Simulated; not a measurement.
# Re7B3 (P6_3mc): from the first guess to the electronic structure, part 3 of 4

Task: find the zero-pressure cell of Re7B3 (P6_3mc) and describe its electrons.

DFT r²SCAN, scalar-relativistic, plane waves, PAW (the target; the first runs use scalar-relativistic PBE).

## 4. Volume 11.617 Å³/atom, shape and atoms relaxed

The input, input.yaml:

```yaml
crystal:
  lattice:
    - [7.4370036668, 0.0, 0.0]
    - [-3.7185018334, 6.4406341035, 0.0]
    - [0.0, 0.0, 4.8504353163]
  atoms:
    - { symbol: Re, position: [0.3333333333, 0.6666666667, 0.0860881223] }
    - { symbol: Re, position: [0.6666666667, 0.3333333333, 0.5860881223] }
    - { symbol: Re, position: [0.7545338986, 0.8772669493, 0.2519272438] }
    - { symbol: Re, position: [0.1227330507, 0.8772669493, 0.2519272438] }
    - { symbol: Re, position: [0.1227330507, 0.2454661014, 0.2519272438] }
    - { symbol: Re, position: [0.2454661014, 0.1227330507, 0.7519272438] }
    - { symbol: Re, position: [0.8772669493, 0.1227330507, 0.7519272438] }
    - { symbol: Re, position: [0.8772669493, 0.7545338986, 0.7519272438] }
    - { symbol: Re, position: [0.9085417058, 0.4542708529, 0.0491168337] }
    - { symbol: Re, position: [0.5457291471, 0.4542708529, 0.0491168337] }
    - { symbol: Re, position: [0.5457291471, 0.0914582942, 0.0491168337] }
    - { symbol: Re, position: [0.0914582942, 0.5457291471, 0.5491168337] }
    - { symbol: Re, position: [0.4542708529, 0.5457291471, 0.5491168337] }
    - { symbol: Re, position: [0.4542708529, 0.9085417058, 0.5491168337] }
    - { symbol: B, position: [0.3793684434, 0.1896842217, 0.3409205451] }
    - { symbol: B, position: [0.8103157783, 0.1896842217, 0.3409205451] }
    - { symbol: B, position: [0.8103157783, 0.6206315566, 0.3409205451] }
    - { symbol: B, position: [0.6206315566, 0.8103157783, 0.8409205451] }
    - { symbol: B, position: [0.1896842217, 0.8103157783, 0.8409205451] }
    - { symbol: B, position: [0.1896842217, 0.3793684434, 0.8409205451] }
basis:
  ecutwfc: 500
  ecutrho_ratio: 4
kpoints:
  mp_grid: { grid: [6, 6, 8] }
hamiltonian:
  xc: r2scan
scf:
  occupations: { method: gaussian, width: 0.05 }
output:
  forces: true
  stress: true
  eigenvalues: true
relax:
  f_tol: 0.04
  max_steps: 40
  cell: { stress_tol: 0.4, fix: [volume] }
```

The run is started by

```console
> dft run input.yaml --threads 4 --pin off --max-ram 10240MiB --backend cpu --events-out ev --progress --plain --runs-dir out
```

The log of the run:

```text
Warning: RAYON_NUM_THREADS=4 ignored (pool sized by the plan → 4); use --threads N
Engine: dft, aarch64-unknown-linux-gnu
Pseudopotentials: kind: paw
Pseudopotential: Re, paw, valence charge 15, recommended cutoff 500 eV (meta_gga), Re.paw
Pseudopotential: B, paw, valence charge 3, recommended cutoff 500 eV (meta_gga), B.paw
Functional definition: r2SCAN
  parameter k0 = 0.174
  parameter k1 = 0.065
  parameter a1 = 4.9479
  exchange = r2scan_x(k0 = k0, k1 = k1, a1 = a1)
  correlation = r2scan_c
Crystal: 20 atoms, lattice volume = 232.331 Å³
Basis set: ecut = 500 eV, 5903 PW (Γ), exchange–correlation on 240×240×144 points (64 copies of the dense FFT grid, shifted against one another)
Bands: 137, of which v1, the nominal top of the filled ones, is band 114 counted from 1 (113 counted from 0)
Symmetry: 12 space group operations
Space group: P63mc (ITA 186), of the structure as read, at distance tolerance 6.1e-5 Å
k-points: 35 of 288 (time reversal used)
Non-local potential: Re, projectors of the file, l = 0: 3, l = 1: 2, l = 2: 2, l = 3: 1
Non-local potential: B, projectors of the file, l = 0: 2, l = 1: 2, l = 2: 1
PAW form: soft (Blöchl's): semilocal exchange-correlation on the pseudo side does not see the compensation charge
PAW frozen core: Re, regenerated for the run's functional (the file was generated under x = pbe(κ = 0.804, μ = 0.2195149727645171), c = pbe(β = 0.06672455060314922))
PAW frozen core: B, regenerated for the run's functional (the file was generated under x = pbe(κ = 0.804, μ = 0.2195149727645171), c = pbe(β = 0.06672455060314922))
PAW one-centre angular grid: Re, 590 points (default); XC on 160 Gauss nodes
PAW one-centre angular grid: B, 302 points (default); XC on 160 Gauss nodes
Initial density: superposition of atomic densities (neutral atoms: chi_scale 0, normalization atom), corrected by the library's trained network
Initial wavefunctions: pseudopotential atomic-orbital guess
Functional: x = r2scan, c = r2scan; τ floored in thin density (d = 2e-4 eV/Å³)
SCF iter   1: F=—  HF=-153275.038876 eV  |F-HF|=—  |Δ(HF+E_count)|=         —  Δρ=1.36e-2  dr2=4.71e-1  dr2_τ=2.04e0  ethr=1.77e-3  ⟨swp⟩=5.8  Hψ=16107  notcnv=0  defer=173
preconditioner: auto → Kerker (q_TF=auto, 2.720 Å⁻¹)  [metal: Δε(μ)=0.015 eV  Ē_g=6.782 eV  σ=0.050 eV  W_gap=0.17  n_scr=70 (ndim 8)  ℏωp=26.2 eV  f_vac=0.000  D(μ)=7.37/eV (n_scr^D=56)]
SCF iter   2: F=—  HF=-153275.367643 eV  |F-HF|=—  |Δ(HF+E_count)|=   3.29e-1  Δρ=7.26e-3  dr2=1.09e-1  dr2_τ=6.76e-3  ethr=2.06e-4  ⟨swp⟩=2.0  Hψ=7817  notcnv=0  defer=548
SCF iter   3: F=—  HF=-153275.369465 eV  |F-HF|=—  |Δ(HF+E_count)|=   1.82e-3  Δρ=1.40e-3  dr2=4.36e-3  dr2_τ=1.30e-3  ethr=4.78e-5  ⟨swp⟩=2.0  Hψ=6534  notcnv=0  defer=548
SCF iter   4: F=—  HF=-153275.370161 eV  |F-HF|=—  |Δ(HF+E_count)|=   6.96e-4  Δρ=6.14e-4  dr2=1.25e-3  dr2_τ=4.15e-4  ethr=1.91e-6  ⟨swp⟩=2.0  Hψ=6076  notcnv=0  defer=548
SCF iter   5: F=—  HF=-153275.370136 eV  |F-HF|=—  |Δ(HF+E_count)|=   2.50e-5  Δρ=1.26e-4  dr2=3.90e-5  dr2_τ=1.07e-5  ethr=5.47e-7  ⟨swp⟩=2.0  Hψ=6082  notcnv=0  defer=548
SCF iter   6: F=—  HF=-153275.370770 eV  |F-HF|=—  |Δ(HF+E_count)|=   6.35e-4  Δρ=4.67e-5  dr2=9.25e-6  dr2_τ=2.06e-6  ethr=1.71e-8  ⟨swp⟩=2.0  Hψ=6311  notcnv=0  defer=548
SCF iter   7: F=—  HF=-153275.370770 eV  |F-HF|=—  |Δ(HF+E_count)|=   3.40e-7  Δρ=1.85e-5  dr2=1.23e-6  dr2_τ=3.37e-7  ethr=4.06e-9  ⟨swp⟩=2.0  Hψ=6041  notcnv=0  defer=548
SCF iter   8: F=-153275.370770 eV  HF=-153275.370770 eV  |F-HF|=3.43e-9  |Δ(HF+E_count)|=   3.27e-8  Δρ=5.21e-6  dr2=5.27e-8  dr2_τ=1.13e-8  ethr=4.39e-11  ⟨swp⟩=8.9  Hψ=20211  notcnv=0
SCF 1 converged in 8 iterations: F = -153275.370770 eV  dr2 = 5.27e-8
relax step   1: F+E_penalty+E_count = -153275.37076992 eV  Δ(F+E_penalty+E_count) = +0.000e0 eV  max|allowed force component| = 1.168e-1 eV/Å  Δτ_max = 0.0000 Å  P = +10.243 GPa  Ω = 232.331 Å³  fix = [volume]  reactions: volume +10.243 GPa  (8 SCF iters, dr2 threshold 1.00e-7 eV, accepted)
[... 12 lines left out ...]
relax step   2: F+E_penalty+E_count = -153275.37200340 eV  Δ(F+E_penalty+E_count) = -1.233e-3 eV  max|allowed force component| = 9.978e-2 eV/Å  Δτ_max = 0.0074 Å  P = +10.060 GPa  Ω = 232.331 Å³  energy of the carried Pulay correction = -3.663e-17 eV  fix = [volume]  reactions: volume +10.060 GPa  (6 SCF iters, dr2 threshold 8.53e-7 eV, accepted)
[... 8 lines left out ...]
relax step   3: F+E_penalty+E_count = -153275.37469162 eV  Δ(F+E_penalty+E_count) = -2.688e-3 eV  max|allowed force component| = 8.862e-3 eV/Å  Δτ_max = 0.0028 Å  P = +10.115 GPa  Ω = 232.331 Å³  energy of the carried Pulay correction = -3.663e-17 eV  fix = [volume]  reactions: volume +10.115 GPa  (5 SCF iters, dr2 threshold 1.76e-6 eV, accepted)
[... 8 lines left out ...]
relax step   4: F+E_penalty+E_count = -153275.37469057 eV  Δ(F+E_penalty+E_count) = +1.047e-6 eV  max|allowed force component| = 9.132e-3 eV/Å  Δτ_max = 0.0000 Å  P = +10.115 GPa  Ω = 232.331 Å³  fix = [volume]  reactions: volume +10.115 GPa  stress off target by 2.69e-2 GPa on what of the cell is left free  SCF on the basis re-selected at this cell (its energy is not comparable with the rows above)  (4 SCF iters)
basis re-selected at this cell: Δ(F+E_penalty+E_count) = +1.047e-6 eV, ΔP = +0.000 GPa vs the last step (what re-selecting the basis moved, of the pressure what is left beyond the Pulay correction that the steps carried, after the strain that the cell walked since its last selection, with what the two solves' SCF thresholds leave and, on support functions, any second-order correction that the steps lacked; it is no measure of the basis error at this ecutwfc). This SCF's stress stands 2.69e-2 GPa from its target on what of the cell is left free (relax.cell.stress_tol is 4.00e-1 GPa) and its largest allowed force component is 9.13e-3 eV/Å (relax.f_tol is 4.00e-2 eV/Å): within both
SCF converged after 4 iterations
Free energy (F): -153275.374691 eV
Harris-Foulkes:  -153275.374691 eV  (|F-HF|=8.44e-10)
Internal energy: -153275.365595 eV  (E = F + TS)
E sigma→0 (E₀):  -153275.370143 eV
Entropy (-TS):   -0.009095 eV (-0.455 meV/atom)
Fermi energy:    23.869814 eV
--- Per-component energies (eV) ---
  E_band       = -1088.896701
  E_kinetic    = 7920.379470
  E_local      = -11101.882584  (includes V_loc(G=0)·N_el)
  E_nonlocal   = 755.648229
  E_hartree    = 4061.012024
  E_xc         = -5623.072334
  E_vxc        = -5043.547492  (∫ρ·V_xc dr)
  E_paw        = -122129.913093  (= ΣΔE_a)
  E_vpaw       = -2003.414173  (= ΣTr[D̂ρ^β])
  E_aug_tail   = -0.000493  (compensation charges beyond the density's cutoff)
  E_vtau       = 261.896674  (kinetic-family band-sum trace: ∫τ·v_τ [+ j·A + Jᵃ·Aᵃ] dr)
  E_ewald      = -27150.833973
  E_core_change = -6.702841  (= ΣΔE_core)
  E_smearing   = -0.009095  (= −TS)
  E_closure    = 0.000000  (closes the sum)
  Σ components = -153275.374691   (vs F -153275.374691, Δ=0.00e0)
--- Forces (eV/Å), atoms counted from 1 ---
  atom   1  Re     0.00000000     0.00000000     0.00664573
  atom   2  Re     0.00000000     0.00000000     0.00664573
  atom   3  Re     0.00790815     0.00456577     0.00576866
  atom   4  Re    -0.00790815     0.00456577     0.00576866
  atom   5  Re    -0.00000000    -0.00913155     0.00576866
  atom   6  Re    -0.00790815    -0.00456577     0.00576866
  atom   7  Re     0.00790815    -0.00456577     0.00576866
  atom   8  Re    -0.00000000     0.00913155     0.00576866
  atom   9  Re    -0.00669993    -0.00386821     0.00051146
  atom  10  Re     0.00669993    -0.00386821     0.00051146
  atom  11  Re     0.00000000     0.00773642     0.00051146
  atom  12  Re     0.00669993     0.00386821     0.00051146
  atom  13  Re    -0.00669993     0.00386821     0.00051146
  atom  14  Re    -0.00000000    -0.00773642     0.00051146
  atom  15  B      0.00563121     0.00325118    -0.00850056
  atom  16  B     -0.00563121     0.00325118    -0.00850056
  atom  17  B      0.00000000    -0.00650236    -0.00850056
  atom  18  B     -0.00563121    -0.00325118    -0.00850056
  atom  19  B      0.00563121    -0.00325118    -0.00850056
  atom  20  B      0.00000000     0.00650236    -0.00850056
  max |Σ_I F_I| component: 3.12e-5 eV/Å
--- Stress (GPa, compression-positive) ---
       10.101392       0.000000       0.000000
        0.000000      10.101392      -0.000000
       -0.000000      -0.000000      10.141805
  P = ⅓ Tr σ = 10.1149 GPa (101.149 kbar)
--- Band table (eV; the first three rows and the last of 35) ---
  k-point 0: bands = ["-58.5543", "-58.4975", "-58.4975", "-58.4792", "-58.4375", "-58.4375", "-58.3647", "-58.3542", "-58.3438", "-58.3060", "-58.3060", "-58.3033", "-58.2817", "-58.2817", "-20.4073", "-20.2333", "-20.2333", "-20.2080", "-20.1805", "-20.1805", "-20.1450", "-20.0991", "-20.0991", "-20.0262", "-20.0037", "-19.9986", "-19.9521", "-19.9521", "-19.9042", "-19.9042", "-19.8048", "-19.7629", "-19.7629", "-19.7347", "-19.7203", "-19.7203", "-19.6814", "-19.6814", "-19.6705", "-19.5458", "-19.5152", "-19.5152", "-19.4954", "-19.4954", "-19.4770", "-19.4378", "-19.4174", "-19.4174", "-19.4159", "-19.3775", "-19.3775", "-19.3118", "-19.3118", "-19.2802", "-19.2270", "-19.2270", "10.4889", "13.4748", "13.6911", "13.6911", "13.7967", "13.7967", "14.9715", "15.4698", "15.5782", "15.5782", "16.7934", "17.1813", "17.2273", "17.2273", "17.8121", "17.8121", "17.8894", "17.8894", "17.8920", "18.2069", "18.2069", "18.3580", "18.5284", "18.5284", "18.5959", "19.0758", "19.3810", "19.3958", "19.3958", "19.6039", "19.6235", "19.6235", "19.6724", "19.6764", "19.6764", "20.0869", "20.1949", "20.3785", "20.3785", "20.7046", "20.7046", "20.7803", "20.7803", "21.2921", "21.3358", "21.3434", "21.3434", "21.4143", "21.4143", "22.2815", "22.6860", "22.6860", "22.9045", "22.9045", "23.1887", "23.4644", "23.4644", "23.5148", "23.6805", "23.6805", "24.1005", "24.1724", "24.2383", "24.5138", "24.5138", "25.5820", "25.5820", "25.7557", "25.8814", "25.8814", "26.3223", "26.3223", "26.6597", "26.6597", "26.7170", "26.8502", "26.8502", "27.2356", "27.3683", "27.3683", "27.4273"]
[... 3 lines left out ...]
--- Relaxed structure (3 steps of the walk, 3 accepted, 1 SCFs on fresh bases) ---
  F+E_penalty+E_count = -153275.37469057 eV   max|allowed force component| = 9.132e-3 eV/Å   (the final SCF, on the basis selected at the relaxed cell)
  cell:  # Å, volume = 232.3311 Å³
    - [7.441016264117801, -9.319573242791447e-34, 3.1065244142638156e-34]
    - [-3.7205081320589004, 6.444109114699193, -6.426595605952294e-20]
    - [2.0260842141498413e-34, -4.8398629373747064e-20, 4.845205494107642]
  atoms:
    - { symbol: Re, position: [0.33333333333333337, 0.6666666666666669, 0.0854261782779604] }
    - { symbol: Re, position: [0.666666666666667, 0.33333333333333337, 0.5854261782779604] }
    - { symbol: Re, position: [0.7548259057582287, 0.8774129528791145, 0.2528634186445109] }
    - { symbol: Re, position: [0.1225870471208857, 0.8774129528791145, 0.2528634186445109] }
    - { symbol: Re, position: [0.12258704712088564, 0.24517409424177128, 0.2528634186445109] }
    - { symbol: Re, position: [0.24517409424177128, 0.12258704712088564, 0.7528634186445109] }
    - { symbol: Re, position: [0.8774129528791144, 0.12258704712088564, 0.7528634186445109] }
    - { symbol: Re, position: [0.8774129528791146, 0.7548259057582288, 0.7528634186445109] }
    - { symbol: Re, position: [0.9092106935308272, 0.45460534676541364, 0.04880389779372659] }
    - { symbol: Re, position: [0.5453946532345865, 0.45460534676541364, 0.04880389779372659] }
    - { symbol: Re, position: [0.5453946532345866, 0.09078930646917285, 0.04880389779372659] }
    - { symbol: Re, position: [0.0907893064691728, 0.5453946532345864, 0.5488038977937265] }
    - { symbol: Re, position: [0.45460534676541364, 0.5453946532345864, 0.5488038977937265] }
    - { symbol: Re, position: [0.45460534676541364, 0.9092106935308273, 0.5488038977937265] }
    - { symbol: B, position: [0.3797455378254736, 0.18987276891273683, 0.340517954169109] }
    - { symbol: B, position: [0.8101272310872634, 0.18987276891273683, 0.340517954169109] }
    - { symbol: B, position: [0.8101272310872634, 0.6202544621745264, 0.340517954169109] }
    - { symbol: B, position: [0.6202544621745264, 0.8101272310872631, 0.8405179541691089] }
    - { symbol: B, position: [0.18987276891273674, 0.8101272310872631, 0.8405179541691089] }
    - { symbol: B, position: [0.18987276891273683, 0.37974553782547366, 0.8405179541691089] }
```

It took 3.7 min on 4 threads of Arm Neoverse V2, shared host; peak memory 2.1 GiB.

Relaxation path:

```csv
step,energy from step 1 (meV/atom),largest force component (eV/Å),pressure (GPa),volume (Å³/atom)
1,0.0,0.117,10.24,11.617
2,-0.1,0.100,10.06,11.617
3,-0.2,0.009,10.11,11.617
4,-0.2,0.009,10.11,11.617
```

Step 1 is the start. Step 4 repeats the geometry before it on a plane-wave basis chosen anew for the final cell, which leaves the energy as it was.

In short: volume 11.617 Å³/atom, pressure 10.11 GPa, metallic.

## 5. Next volume: 11.907 Å³/atom, shape and atoms relaxed

The input, input.yaml:

```yaml
crystal:
  lattice:
    - [7.5025174711, 0.0, 0.0]
    - [-3.7512587355, 6.4973707223, 0.0]
    - [0.0, 0.0, 4.8852519038]
  atoms:
    - { symbol: Re, position: [0.3333333333, 0.6666666667, 0.0854261783] }
    - { symbol: Re, position: [0.6666666667, 0.3333333333, 0.5854261783] }
    - { symbol: Re, position: [0.7548259058, 0.8774129529, 0.2528634186] }
    - { symbol: Re, position: [0.1225870471, 0.8774129529, 0.2528634186] }
    - { symbol: Re, position: [0.1225870471, 0.2451740942, 0.2528634186] }
    - { symbol: Re, position: [0.2451740942, 0.1225870471, 0.7528634186] }
    - { symbol: Re, position: [0.8774129529, 0.1225870471, 0.7528634186] }
    - { symbol: Re, position: [0.8774129529, 0.7548259058, 0.7528634186] }
    - { symbol: Re, position: [0.9092106935, 0.4546053468, 0.0488038978] }
    - { symbol: Re, position: [0.5453946532, 0.4546053468, 0.0488038978] }
    - { symbol: Re, position: [0.5453946532, 0.0907893065, 0.0488038978] }
    - { symbol: Re, position: [0.0907893065, 0.5453946532, 0.5488038978] }
    - { symbol: Re, position: [0.4546053468, 0.5453946532, 0.5488038978] }
    - { symbol: Re, position: [0.4546053468, 0.9092106935, 0.5488038978] }
    - { symbol: B, position: [0.3797455378, 0.1898727689, 0.3405179542] }
    - { symbol: B, position: [0.8101272311, 0.1898727689, 0.3405179542] }
    - { symbol: B, position: [0.8101272311, 0.6202544622, 0.3405179542] }
    - { symbol: B, position: [0.6202544622, 0.8101272311, 0.8405179542] }
    - { symbol: B, position: [0.1898727689, 0.8101272311, 0.8405179542] }
    - { symbol: B, position: [0.1898727689, 0.3797455378, 0.8405179542] }
basis:
  ecutwfc: 500
  ecutrho_ratio: 4
kpoints:
  mp_grid: { grid: [6, 6, 8] }
hamiltonian:
  xc: r2scan
scf:
  occupations: { method: gaussian, width: 0.05 }
output:
  forces: true
  stress: true
  eigenvalues: true
relax:
  f_tol: 0.01
  max_steps: 40
  cell: { stress_tol: 0.1, fix: [volume] }
```

The run is started by

```console
> dft run input.yaml --threads 4 --pin off --max-ram 10240MiB --backend cpu --events-out ev --progress --plain --runs-dir out
```

The log of the run (excerpt; [...] marks lines left out):

```text
Warning: RAYON_NUM_THREADS=4 ignored (pool sized by the plan → 4); use --threads N
[...]
[... 4 set-up lines as earlier in the session ...]
[...]
Crystal: 20 atoms, lattice volume = 238.140 Å³
[...]
    - { symbol: B, position: [0.37960048951657155, 0.1898002447582858, 0.34069161973993833] }
    - { symbol: B, position: [0.8101997552417143, 0.18980024475828583, 0.34069161973993833] }
    - { symbol: B, position: [0.8101997552417142, 0.6203995104834285, 0.34069161973993833] }
    - { symbol: B, position: [0.6203995104834283, 0.8101997552417142, 0.8406916197399384] }
    - { symbol: B, position: [0.18980024475828572, 0.8101997552417141, 0.8406916197399384] }
    - { symbol: B, position: [0.18980024475828583, 0.37960048951657166, 0.8406916197399384] }
```

Wall time 3.8 min (4 threads of Arm Neoverse V2, shared host); peak memory 2.1 GiB.

Step by step:

```csv
step,energy from step 1 (meV/atom),largest force component (eV/Å),pressure (GPa),volume (Å³/atom)
1,0.0,0.069,-0.06,11.907
2,0.0,0.066,0.05,11.907
3,-0.1,0.006,0.00,11.907
4,-0.1,0.006,0.00,11.907
```

Step 1 is the start. Step 4 repeats the geometry before it on a plane-wave basis chosen anew for the final cell, which leaves the energy as it was. The run keeps the 12 symmetry operations that it found, so it can't reach a distortion that breaks them.

Result: volume 11.907 Å³/atom, pressure 0.00 GPa, metallic.

## 6. Pressure against volume so far

```csv
step,level,mesh,relaxed,volume (Å³/atom),pressure (GPa)
2,PBE,4×4×4,all,12.099,0.00
3,r²SCAN,6×6×8,"shape, atoms",12.099,-5.98
4,r²SCAN,6×6×8,"shape, atoms",11.617,10.11
5,r²SCAN,6×6×8,"shape, atoms",11.907,0.00
```

How the cell compares, before and after:

| cell as typed | before | after | change |
| --- | --- | --- | --- |
| a (Å) | 7.521 | 7.500 | -0.3 % |
| b (Å) | 7.521 | 7.500 | -0.3 % |
| c (Å) | 4.894 | 4.889 | -0.1 % |
| volume (Å³/atom) | 11.989 | 11.907 | -0.7 % |
| shortest distance (Å) | 2.194 | 2.194 | 0 % |
| space group | P6_3mc | P6_3mc | same |

[end of part 3 of 4]
